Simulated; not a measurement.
Molecular dynamics of Mg7Ti8O24, charge -2

The input (input.yaml):

```yaml
accuracy: low
crystal:
  lattice:
    - [-5.0567, -2.919487, 4.634467]
    - [5.0567, -2.919487, 4.634467]
    - [0.0, 5.838974, 4.634467]
  atoms:
    - { symbol: Mg, position: [0.65325143, 0.66694652, 0.66171296] }
    - { symbol: Ti, position: [0.15899848, 0.16128331, 0.14831123] }
    - { symbol: Ti, position: [0.86324243, 0.86110697, 0.86508188] }
    - { symbol: O, position: [0.58577057, 0.40676988, 0.73746882] }
    - { symbol: O, position: [0.75410855, 0.60509032, 0.40376726] }
    - { symbol: O, position: [0.40090136, 0.76256017, 0.60906875] }
    - { symbol: O, position: [0.41265802, 0.62030837, 0.26058799] }
    - { symbol: O, position: [0.23059541, 0.43107303, 0.60968418] }
    - { symbol: O, position: [0.64733089, 0.23233803, 0.41554] }
    - { symbol: Mg, position: [0.83951899, 0.86990598, 0.35179516] }
    - { symbol: Mg, position: [0.18188921, 0.15435697, 0.63248116] }
    - { symbol: Ti, position: [0.63911071, 0.6470365, 0.16463046] }
    - { symbol: Ti, position: [0.36501291, 0.37177256, 0.85675143] }
    - { symbol: O, position: [0.10262688, 0.9148702, 0.75194085] }
    - { symbol: O, position: [0.24757066, 0.08361808, 0.382189] }
    - { symbol: O, position: [0.89859814, 0.26944448, 0.61392566] }
    - { symbol: O, position: [0.92965365, 0.11706403, 0.24128202] }
    - { symbol: O, position: [0.7471833, 0.92592129, 0.59586097] }
    - { symbol: O, position: [0.0996639, 0.76552179, 0.42067304] }
    - { symbol: Mg, position: [0.87237679, 0.36266184, 0.87762068] }
    - { symbol: Mg, position: [0.1461763, 0.66339008, 0.1561179] }
    - { symbol: Ti, position: [0.65356294, 0.15036543, 0.6539152] }
    - { symbol: Ti, position: [0.35224733, 0.86085656, 0.3591795] }
    - { symbol: O, position: [0.05656439, 0.39797401, 0.23373631] }
    - { symbol: O, position: [0.26076623, 0.5953409, 0.90978605] }
    - { symbol: O, position: [0.91048566, 0.74891524, 0.09235995] }
    - { symbol: O, position: [0.91797188, 0.62731966, 0.76076084] }
    - { symbol: O, position: [0.72970157, 0.42311465, 0.10428303] }
    - { symbol: O, position: [0.1108749, 0.25797208, 0.92598479] }
    - { symbol: Mg, position: [0.35220927, 0.87123217, 0.85313508] }
    - { symbol: Mg, position: [0.6297317, 0.17603066, 0.15523654] }
    - { symbol: Ti, position: [0.14282565, 0.6595175, 0.65164331] }
    - { symbol: Ti, position: [0.85523142, 0.35006676, 0.37232451] }
    - { symbol: O, position: [0.5978712, 0.90845421, 0.26999347] }
    - { symbol: O, position: [0.75565991, 0.10767818, 0.90384664] }
    - { symbol: O, position: [0.40101646, 0.25502898, 0.08251256] }
    - { symbol: O, position: [0.42809153, 0.11103297, 0.73899595] }
    - { symbol: O, position: [0.24452088, 0.92527629, 0.1055236] }
    - { symbol: O, position: [0.60544438, 0.75611207, 0.92935501] }
total_charge: -2
basis:
  ecutwfc: 420.0
kpoints:
  mp_grid: { grid: [1, 1, 1] }
hamiltonian:
  xc: pbe
scf:
  occupations: { method: fermi_dirac, width: 0.05 }
  lower_state_search: "off"
md:
  timestep: 1.5
  n_steps: 260
  ensemble: nvt_langevin
  temperature: 650.0
  initial_velocities: maxwell_boltzmann
  seed: 914502
  friction: 0.005
```

Run as:

```bash
$ dft run input.yaml --threads 2 --pin off --max-ram 5120MiB --backend cpu --events-out ev --progress --plain --runs-dir out
```

It goes on from the last frame of an earlier run, with new velocities.

Output, in part (step lines):

```
md step     0: t =     0.00 fs  T =   633.3 K  F+E_penalty+E_count = -47114.88320983 eV  E_kin = 3.192722 eV  (13 SCF iters)
md step     1: t =     1.50 fs  T =   642.3 K  F+E_penalty+E_count = -47114.90729005 eV  E_kin = 3.237847 eV  (10 SCF iters)
md step     2: t =     3.00 fs  T =   634.5 K  F+E_penalty+E_count = -47114.92611487 eV  E_kin = 3.198506 eV  (10 SCF iters)
md step     3: t =     4.50 fs  T =   658.4 K  F+E_penalty+E_count = -47114.93734077 eV  E_kin = 3.318862 eV  (10 SCF iters)
md step     4: t =     6.00 fs  T =   656.4 K  F+E_penalty+E_count = -47114.94253648 eV  E_kin = 3.309060 eV  (10 SCF iters)
md step     5: t =     7.50 fs  T =   645.1 K  F+E_penalty+E_count = -47114.93252051 eV  E_kin = 3.252214 eV  (7 SCF iters)
md step     6: t =     9.00 fs  T =   642.0 K  F+E_penalty+E_count = -47114.90228890 eV  E_kin = 3.236329 eV  (7 SCF iters)
md step     7: t =    10.50 fs  T =   627.9 K  F+E_penalty+E_count = -47114.85911046 eV  E_kin = 3.165580 eV  (7 SCF iters)
[... lines left out ...]
```

The steps, from the saved trajectory:

| time (fs) | T (K) | potential energy less start (eV) |
| --- | --- | --- |
| 0.0 | 633 | 0.000 |
| 12.0 | 615 | 0.075 |
| 24.0 | 494 | 0.729 |
| 36.0 | 604 | 0.366 |
| 48.0 | 538 | 0.644 |
| 60.0 | 540 | 0.408 |
| 72.0 | 604 | 0.062 |
| 84.0 | 567 | 0.073 |
| 96.0 | 649 | -0.540 |
| 108.0 | 398 | 0.628 |
| 120.0 | 621 | -0.431 |
| 132.0 | 569 | 0.161 |
| 144.0 | 632 | -0.169 |
| 156.0 | 449 | 0.452 |
| 168.0 | 524 | 0.170 |
| 180.0 | 511 | 0.433 |
| 192.0 | 638 | -0.001 |
| 204.0 | 762 | -0.459 |
| 216.0 | 521 | 0.622 |
| 228.0 | 493 | 0.917 |
| 240.0 | 572 | 0.585 |
| 252.0 | 554 | 0.394 |
| 264.0 | 609 | 0.135 |
| 276.0 | 495 | 0.469 |
| 288.0 | 562 | 0.343 |
| 300.0 | 561 | 0.259 |
| 312.0 | 592 | 0.164 |
| 324.0 | 706 | 0.051 |
| 336.0 | 668 | 0.593 |
| 348.0 | 546 | 1.337 |
| 360.0 | 695 | 0.837 |
| 372.0 | 636 | 0.883 |
| 384.0 | 688 | 0.720 |

All steps were run. A run of 0.39 ps of so small a system gives no equilibrium averages. Limits of this set-up: coarse k mesh, low accuracy level, charged cell in a uniform background, uncorrected.

Mean squared displacements from the first frame to the last, about the centre of mass: Mg 0.06 Å², Ti 0.02 Å², O 0.04 Å².

Last frame:

```xyz
39
Lattice="-5.0567 -2.9195 4.6345 5.0567 -2.9195 4.6345 0.0000 5.8390 4.6345" Properties=species:S:1:pos:R:3
Mg 0.266 -0.164 9.082
Ti 0.025 -0.097 2.250
Ti 0.148 -0.135 12.191
O -0.891 1.406 8.450
O -0.681 -1.739 8.325
O 1.872 -0.223 8.092
O 1.146 -1.866 5.966
O 1.063 1.589 6.048
O -2.147 -0.082 6.079
Mg 0.072 -2.984 10.098
Mg -0.014 2.692 4.552
Ti 0.067 -3.037 6.903
Ti 0.147 2.825 7.445
O 4.085 1.399 8.371
O -0.812 1.111 3.637
O -3.274 0.082 8.374
O -4.177 -1.686 6.075
O 0.889 -1.304 10.797
O 3.312 -0.205 5.904
Mg -2.369 1.343 9.960
Mg 2.437 -1.404 4.624
Ti -2.479 1.445 7.000
Ti 2.550 -1.637 7.440
O 1.780 0.113 3.572
O 1.851 2.650 8.285
O -0.649 -4.511 8.241
O -1.496 -0.207 10.723
O -1.606 -2.659 6.070
O 0.824 4.141 6.179
Mg 2.617 1.388 9.925
Mg -2.367 -1.582 4.473
Ti 2.591 1.332 6.858
Ti -2.431 -1.359 7.544
O 1.583 -2.985 8.341
O -3.251 2.729 8.433
O -0.590 -1.544 3.683
O -1.468 2.708 6.038
O 3.361 -2.913 6.131
O 0.635 1.270 10.638
```

The run took 18 min on 2 threads of Arm Neoverse V1, with other jobs on the host, peak memory 0.63 GiB.
